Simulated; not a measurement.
**C2H8GeSi: inputs that go wrong**

3 inputs were typed for C2H8GeSi. Each is run as it stands; the log then has to tell whether the result can be used.

The runs use an electronic-structure code, Gaussian basis; the settings change from run to run.

### 1 The molecule

The geometry comes from an earlier relaxation with PBE0-D4 in a triple-zeta def2 set; it is a stationary point, not always the lowest conformer.

12 atoms, charge 0, spin multiplicity 1.

Atoms are counted from 1 here; the program's logs count them from 0.

Bond lengths: Si1–C2 1.848 Å, Si1–H5 1.487 Å, Si1–H6 1.492 Å, Si1–H7 1.490 Å, C2–C3 1.533 Å, C2–Ge4 1.955 Å, C2–H8 1.088 Å, C3–Ge4 1.935 Å, C3–H9 1.086 Å, C3–H10 1.085 Å, Ge4–H11 1.522 Å, Ge4–H12 1.522 Å. Angles: C2–Si1–H5 110.7°, C2–Si1–H6 112.4°, C2–Si1–H7 108.8°, H5–Si1–H6 108.3°, H5–Si1–H7 109.0°, H6–Si1–H7 107.5°, Si1–C2–C3 120.1°, Si1–C2–Ge4 118.9°, Si1–C2–H8 115.1°, C3–C2–Ge4 66.1°, C3–C2–H8 114.7°, Ge4–C2–H8 113.2°, C2–C3–Ge4 67.5°, C2–C3–H9 117.1°, C2–C3–H10 116.9°, Ge4–C3–H9 117.5°, Ge4–C3–H10 117.9°, H9–C3–H10 112.9° and more.

### 2 Attempt 1

Contents of in.yaml:

```yaml
crystal:
  periodic: [false, false, false]
  atoms:
    - {symbol: Si, position_ang: [-0.695697, 1.160530, -1.157198]}
    - {symbol: C, position_ang: [-0.387194, -0.024300, 0.250615]}
    - {symbol: C, position_ang: [0.755799, -0.050610, 1.116262]}
    - {symbol: Ge, position_ang: [0.677042, -1.414970, 0.207683]}
    - {symbol: H, position_ang: [-1.818755, 0.723653, -1.843772]}
    - {symbol: H, position_ang: [-0.987603, 2.626721, -0.550430]}
    - {symbol: H, position_ang: [0.522873, 1.209760, -1.911373]}
    - {symbol: H, position_ang: [-1.396530, -0.319641, 0.832871]}
    - {symbol: H, position_ang: [1.584197, 0.718726, 0.973557]}
    - {symbol: H, position_ang: [0.789486, -0.310524, 2.242031]}
    - {symbol: H, position_ang: [1.514716, -1.768374, -1.250308]}
    - {symbol: H, position_ang: [-0.041098, -2.827049, 0.683180]}
basis:
  gaussian: {orbitals: "6-31G*", fitting: {mean_field: def2-universal-jkfit}, nuclear_model: gaussian, point_charges: [{charge: -1.00, position_ang: [6.174, 0.264, -0.011]}]}
magnetization: {spin_polarized: true, initial_magnetization: 1}
hamiltonian: {xc: {name: LC-wPBE}, pseudopotentials: {relativity: scalar}}
output: {forces: true}
```

Run with:

```bash
> dft run in.yaml --threads 4 --pin off --events-out ev --progress --plain --max-ram 10444MiB
```

The program printed:

```text
Error: a molecule whose nuclei and cores have a total charge of 66 cannot have a net charge of 0 together with 1 unpaired electrons
```

Wall time 0.05 s (4 threads of Arm Neoverse V1, shared host).

**Diagnosis.** The program refused the input. The number of unpaired electrons doesn't fit the electron count. Its coordinates are also moved off the relaxed structure (shortest distance 1.14 Å, against 1.08 Å), and have to be restored too. Fix: make charge and initial_magnetization agree: an even electron count takes an even number of unpaired electrons, and remove the point charge.

### 3 Attempt 2

Contents of in.yaml:

```yaml
crystal:
  periodic: [false, false, false]
  atoms:
    - {symbol: Si, position_ang: [-0.496168, 0.856122, -0.698280]}
    - {symbol: C, position_ang: [-0.367618, -0.007132, 0.255495]}
    - {symbol: C, position_ang: [0.456478, -0.029913, 0.838914]}
    - {symbol: Ge, position_ang: [0.342106, -0.961221, 0.040933]}
    - {symbol: H, position_ang: [-1.275003, 0.504798, -1.144569]}
    - {symbol: H, position_ang: [-0.583485, 1.819709, -0.340338]}
    - {symbol: H, position_ang: [0.336210, 0.889514, -1.244067]}
    - {symbol: H, position_ang: [-1.004424, -0.153936, 0.554275]}
    - {symbol: H, position_ang: [1.075460, 0.399596, 0.566669]}
    - {symbol: H, position_ang: [0.453240, -0.131868, 1.587738]}
    - {symbol: H, position_ang: [0.960104, -1.172724, -0.863476]}
    - {symbol: H, position_ang: [0.065117, -1.745030, 0.406726]}
basis:
  gaussian: {orbitals: def2-TZVPP, point_charges: [{charge: 0.50, position_ang: [4.818, 0.463, -0.147]}]}
magnetization: {spin_polarized: true, initial_magnetization: 0}
hamiltonian: {xc: {name: wPBEh}}
scf: {lower_state_search: light}
output: {forces: true}
```

Same command.

The program printed (excerpt; [...] marks lines left out):

```text
Functional definition: wPBEh
  name "wPBEh"
  cite "Heyd, Scuseria & Ernzerhof, J. Chem. Phys. 118, 8207 (2003) doi:10.1063/1.1564060"
  cite "Krukau, Vydrov, Izmaylov & Scuseria, J. Chem. Phys. 125, 224106 (2006) doi:10.1063/1.2404663"
  cite "Heyd & Scuseria, J. Chem. Phys. 120, 7274 (2004) doi:10.1063/1.1668634"
  cite "Ernzerhof & Perdew, J. Chem. Phys. 109, 3313 (1998) doi:10.1063/1.476928"
  cite "Perdew, Burke & Ernzerhof, Phys. Rev. Lett. 77, 3865 (1996) doi:10.1103/PhysRevLett.77.3865"
  parent pbe
[...]
1524 factors; their error is unknown
99 factors; integrals over basis functions are off by at most 2.9e-7 eV
[...]
mean field -66499.90228680 eV, -2443.8263337870 hartree, gradient 1.6e-5 eV, S^2 0.000000; 0 other end points of the search recorded, 0 dependent functions left out
[...]
Atom 2 at     0.456478    -0.029913     0.838914 Å, force    33.251804    41.077608    48.555760 eV/Å
Atom 3 at     0.342106    -0.961221     0.040933 Å, force    41.988407   -64.771894   -60.229617 eV/Å
Atom 4 at    -1.275003     0.504798    -1.144569 Å, force   -27.672390   -11.001216   -17.374839 eV/Å
Atom 5 at    -0.583485     1.819709    -0.340338 Å, force    -2.601598    23.676807     8.164515 eV/Å
Atom 6 at     0.336210     0.889514    -1.244067 Å, force    24.447611     1.059790   -16.446813 eV/Å
Atom 7 at    -1.004424    -0.153936     0.554275 Å, force   -35.713856    -6.934243    15.929434 eV/Å
Atom 8 at     1.075460     0.399596     0.566669 Å, force    18.881445    14.248675    -4.722457 eV/Å
Atom 9 at     0.453240    -0.131868     1.587738 Å, force     0.460847    -3.247035    31.338937 eV/Å
Atom 10 at     0.960104    -1.172724    -0.863476 Å, force    11.296826    -3.375178   -16.421462 eV/Å
Atom 11 at     0.065117    -1.745030     0.406726 Å, force   -16.273036   -47.725557    21.381038 eV/Å
Dipole moment:    -0.153927    -0.004607     0.267994 e Å
```

Run time: 12 s. Hardware: 4 threads of Arm Neoverse V1, shared host; peak memory 1.2 GiB.

Diagnosis: It ended without an error, which proves nothing about the input. The geometry is squeezed well below its size. The shortest distance is 0.72 Å (C2–H8), against 1.08 Å in the relaxed molecule. Its energy is no property of the relaxed molecule. Cure: use the relaxed coordinates, and remove the point charge.

### 4 Attempt 3

Contents of in.yaml:

```yaml
crystal:
  periodic: [true, true, true]
  atoms:
    - {symbol: Si, position_ang: [-0.664051, 1.175889, -1.076713]}
    - {symbol: C, position_ang: [-0.626196, 0.116173, 0.409248]}
    - {symbol: C, position_ang: [1.127170, 0.036373, 0.998392]}
    - {symbol: Ge, position_ang: [0.738496, -1.662115, 0.002939]}
    - {symbol: H, position_ang: [-2.109842, 1.062647, -2.020465]}
    - {symbol: H, position_ang: [-1.189808, 2.578937, -0.251547]}
    - {symbol: H, position_ang: [0.405840, 1.447846, -1.705857]}
    - {symbol: H, position_ang: [-1.627861, -0.242709, 0.756583]}
    - {symbol: H, position_ang: [2.025164, 0.661941, 1.060926]}
    - {symbol: H, position_ang: [0.566997, -0.002393, 2.627035]}
    - {symbol: H, position_ang: [1.519617, -1.791455, -0.957185]}
    - {symbol: H, position_ang: [-0.148771, -2.733075, 0.596980]}
basis:
  gaussian: {orbitals: def2-SVP, final_grid: {core_spheres: 8, valence_spheres: 7, degree: 23}}
magnetization: {spin_polarized: true, initial_magnetization: 2}
hamiltonian: {xc: {name: HF}}
correlation: {method: rpa}
```

Launched as before.

The program printed:

```text
Error: YAML parse error: error: line 2 column 3: crystal: missing field `lattice` (a structure is typed as `lattice` and `atoms`, a molecule's as `atoms` in Å alone, or read from a run's directory, `checkpoint`)
 --> <input>:2:3
  |
1 | crystal:
2 |   periodic: [true, true, true]
  |   ^ crystal: missing field `lattice` (a structure is typed as `lattice` and `atoms`, a molecule's as `atoms` in Å alone, or read from a run's directory, `checkpoint`)
3 |   atoms:
4 |     - {symbol: Si, position_ang: [-0.664051, 1.175889, -1.076713]}
  |
```

Run time: 0.05 s. Hardware: 4 threads of Arm Neoverse V1, shared host.

Diagnosis: The program refused the input. The molecule is marked periodic without a cell. It also asks for charge 0 and multiplicity 3, another species or state than the molecule above. Its coordinates are also moved off the relaxed structure (shortest distance 1.10 Å, against 1.08 Å), and have to be restored too. Cure: set periodic to false, or give a lattice, and set charge and spin to those of the species named.

### 5 How the tries ended

```tsv
attempt	level	ended	cause	time
1	LC-wPBE/6-31G*	refused	the number of unpaired electrons doesn't fit the electron count	0.05 s
2	wPBEh/def2-TZVPP	converged	the geometry is squeezed well below its size	12 s
3	RPA/def2-SVP	refused	the molecule is marked periodic without a cell	0.05 s
```

In words: 2 refused, 1 converged. A refusal costs next to no computing time. The dangerous case is the input that converges on a wrong geometry, charge, spin, basis or grid: often only a look at the input shows it.
